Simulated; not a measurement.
The system is ZrIn.

```
CELL_PARAMETERS angstrom
3.14065 0.00000 0.00000
0.00000 3.14065 0.00000
0.00000 0.00000 4.45410
ATOMIC_POSITIONS crystal
In 0.51917 0.49284 0.49494
Zr 0.99144 0.99937 0.99367
```

The cell comes from a database or a generator and needn't be the stable form of this composition.

The cell isn't the ideal one: atoms moved at random, drawn with an rms of 0.05 Å.

Below is the output of the program for this cell. Logs are shortened: lines on timing, memory, paths and dates and some standing lists are left out, and cuts for length are marked.

```text
Warning: RAYON_NUM_THREADS=2 ignored (pool sized by the plan → 2); use --threads N
Engine: dft, x86_64-unknown-linux-gnu
Pseudopotentials: kind: paw
Pseudopotential: In, paw, valence charge 13, recommended cutoff 420 eV (normal), In.paw
Pseudopotential: Zr, paw, valence charge 12, recommended cutoff 420 eV (normal), Zr.paw
Functional definition: PBE
  parameter kappa = 0.804
  parameter beta = 0.06672455060314922
  exchange = pbe_x(kappa = kappa, mu = beta*pi^2/3)
  correlation = pbe_c(beta = beta)
Crystal: 2 atoms, lattice volume = 43.934 Å³
Basis set: ecut = 420 eV, 855 PW (Γ), exchange–correlation on 48×48×60 points (8 copies of the dense FFT grid, shifted against one another)
Bands: 17, of which v1, the nominal top of the filled ones, is band 13 counted from 1 (12 counted from 0)
Symmetry: 1 space group operations
Space group: P1 (ITA 1), of the structure as read, at distance tolerance 3.5e-5 Å
k-points: 244 of 486 (time reversal used)
Non-local potential: In, projectors of the file, l = 0: 2, l = 1: 2, l = 2: 2, l = 3: 2
Non-local potential: Zr, projectors of the file, l = 0: 3, l = 1: 2, l = 2: 2, l = 3: 2
PAW form: soft (Blöchl's): semilocal exchange-correlation on the pseudo side does not see the compensation charge
PAW one-centre angular grid: In, 590 points (default); XC on 64 Gauss nodes
PAW one-centre angular grid: Zr, 590 points (default); XC on 64 Gauss nodes
Initial density: superposition of atomic densities (neutral atoms: chi_scale 0, normalization atom), corrected by the library's trained network
Initial wavefunctions: pseudopotential atomic-orbital guess
Functional: x = pbe(κ = 0.804, μ = 0.2195149727645171), c = pbe(β = 0.06672455060314922)
SCF iter   1: F=—  HF=-9782.326946 eV  |F-HF|=—  |Δ(HF+E_count)|=         —  Δρ=3.13e-3  dr2=7.19e-3  ethr=1.77e-3  ⟨swp⟩=5.7  Hψ=19348  notcnv=0
preconditioner: auto → Kerker (q_TF=auto, 2.484 Å⁻¹)  [metal: Δε(μ)=0.016 eV  Ē_g=12.296 eV  σ=0.050 eV  W_gap=0.08  n_scr=14 (ndim 8)  ℏωp=23.1 eV  f_vac=0.000  D(μ)=1.46/eV (n_scr^D=14)]
SCF iter   2: F=—  HF=-9782.325483 eV  |F-HF|=—  |Δ(HF+E_count)|=   1.46e-3  Δρ=1.86e-3  dr2=2.53e-3  ethr=2.88e-5  ⟨swp⟩=1.6  Hψ=6356  notcnv=0
SCF iter   3: F=—  HF=-9782.325039 eV  |F-HF|=—  |Δ(HF+E_count)|=   4.45e-4  Δρ=3.49e-4  dr2=8.88e-5  ethr=1.01e-5  ⟨swp⟩=2.0  Hψ=4837  notcnv=0
SCF iter   4: F=—  HF=-9782.325018 eV  |F-HF|=—  |Δ(HF+E_count)|=   2.05e-5  Δρ=1.63e-4  dr2=1.00e-5  ethr=3.55e-7  ⟨swp⟩=2.0  Hψ=6820  notcnv=0
SCF iter   5: F=—  HF=-9782.325015 eV  |F-HF|=—  |Δ(HF+E_count)|=   3.25e-6  Δρ=4.54e-5  dr2=8.16e-7  ethr=4.01e-8  ⟨swp⟩=2.0  Hψ=6281  notcnv=0
SCF iter   6: F=-9782.325015 eV  HF=-9782.325015 eV  |F-HF|=1.04e-8  |Δ(HF+E_count)|=   9.62e-8  Δρ=1.09e-5  dr2=4.30e-8  ethr=4.00e-10  ⟨swp⟩=5.6  Hψ=18588  notcnv=0
SCF 1 converged in 6 iterations: F = -9782.325015 eV  dr2 = 4.30e-8
  greatest PAW one-centre occupation: 0.996 electrons in one spin orbital (limit 2), on the Zr atom at site 1 (counted from 0), in its partial waves of l = 0
SCF converged after 6 iterations
Free energy (F): -9782.325015 eV
Harris-Foulkes:  -9782.325015 eV  (|F-HF|=1.04e-8)
Internal energy: -9782.313203 eV  (E = F + TS)
E sigma→0 (E₀):  -9782.319109 eV
Entropy (-TS):   -0.011812 eV (-5.906 meV/atom)
Fermi energy:    13.723709 eV
--- Per-component energies (eV) ---
  E_band       = -77.292505
  E_kinetic    = 577.545265
  E_local      = -1569.728092  (includes V_loc(G=0)·N_el)
  E_nonlocal   = 446.559413
  E_hartree    = 571.791738
  E_xc         = -378.096416
  E_vxc        = -291.873574  (∫ρ·V_xc dr)
  E_paw        = -7108.621832  (= ΣΔE_a)
  E_vpaw       = -383.381155  (= ΣTr[D̂ρ^β])
  E_aug_tail   = 0.000050  (compensation charges beyond the density's cutoff)
  E_ewald      = -2321.763330
  E_smearing   = -0.011812  (= −TS)
  E_closure    = -0.000000  (closes the sum)
  Σ components = -9782.325015   (vs F -9782.325015, Δ=0.00e0)
--- Forces (eV/Å), atoms counted from 1 ---
  atom   1  In    -0.27957139     0.06645133    -0.03749977
  atom   2  Zr     0.27956887    -0.06645066     0.03750297
  max |Σ_I F_I| component: 3.20e-6 eV/Å
--- Stress (GPa, compression-positive) ---
        1.162390      -0.030378       0.026765
       -0.030378       1.275983      -0.006386
        0.026765      -0.006386       0.982867
  P = ⅓ Tr σ = 1.1404 GPa (11.404 kbar)
--- Band table (eV; the first three rows and the last of 244) ---
  k-point 0: bands = ["-35.0933", "-13.2955", "-12.7619", "-12.7614", "-0.8918", "-0.6281", "-0.4016", "-0.3995", "-0.3328", "4.8893", "12.0595", "12.6880", "13.5116", "16.6244", "16.6265", "18.1280", "20.2142"]
  k-point 1: bands = ["-35.0931", "-13.3033", "-12.7621", "-12.7616", "-0.8905", "-0.6189", "-0.3979", "-0.3962", "-0.3325", "5.1339", "11.1463", "12.6844", "13.8616", "16.2917", "16.2988", "18.1229", "20.9874"]
  k-point 2: bands = ["-35.0927", "-13.3189", "-12.7624", "-12.7619", "-0.8881", "-0.6003", "-0.3906", "-0.3895", "-0.3321", "5.7734", "9.6743", "12.6774", "14.1988", "15.7981", "15.8145", "18.1119", "22.4678"]
  k-point 243: bands = ["-35.0286", "-13.3568", "-13.2225", "-12.7801", "-0.6483", "-0.5976", "-0.5279", "-0.4034", "-0.2874", "8.3741", "10.3579", "12.1165", "13.4944", "15.3704", "16.1177", "18.3298", "18.7114"]
```

What input gives this log?

Single point with PBE, no spin polarisation. The files as run (others can give the same):

input.yaml
```yaml
crystal:
  lattice:
    - [3.14064916, 0.0, 0.0]
    - [0.0, 3.14064916, 0.0]
    - [0.0, 0.0, 4.45410072]
  atoms:
    - { symbol: In, position: [0.519174, 0.492841, 0.494944] }
    - { symbol: Zr, position: [-0.00856, -0.000634, -0.006326] }
hamiltonian:
  xc: pbe
  pseudopotentials: { kind: paw }
kpoints:
  mp_grid: { grid: [9, 9, 6] }
scf:
  occupations: { method: fermi_dirac, width: 0.05 }
output:
  forces: true
  stress: true
  eigenvalues: true
```

Potentials or basis: built-in PAW.
Run with:
```bash
$ dft run input.yaml --threads 2 --pin off --max-ram 5120MiB --backend cpu --events-out ev --progress --plain --runs-dir out
```

The PBE single point behind this (2 atoms in its input) took 8.7 s of wall time on 2 threads of Intel Xeon at 2.7 GHz, with a peak memory of 0.51 GiB. The host was shared, and the program was a development build.
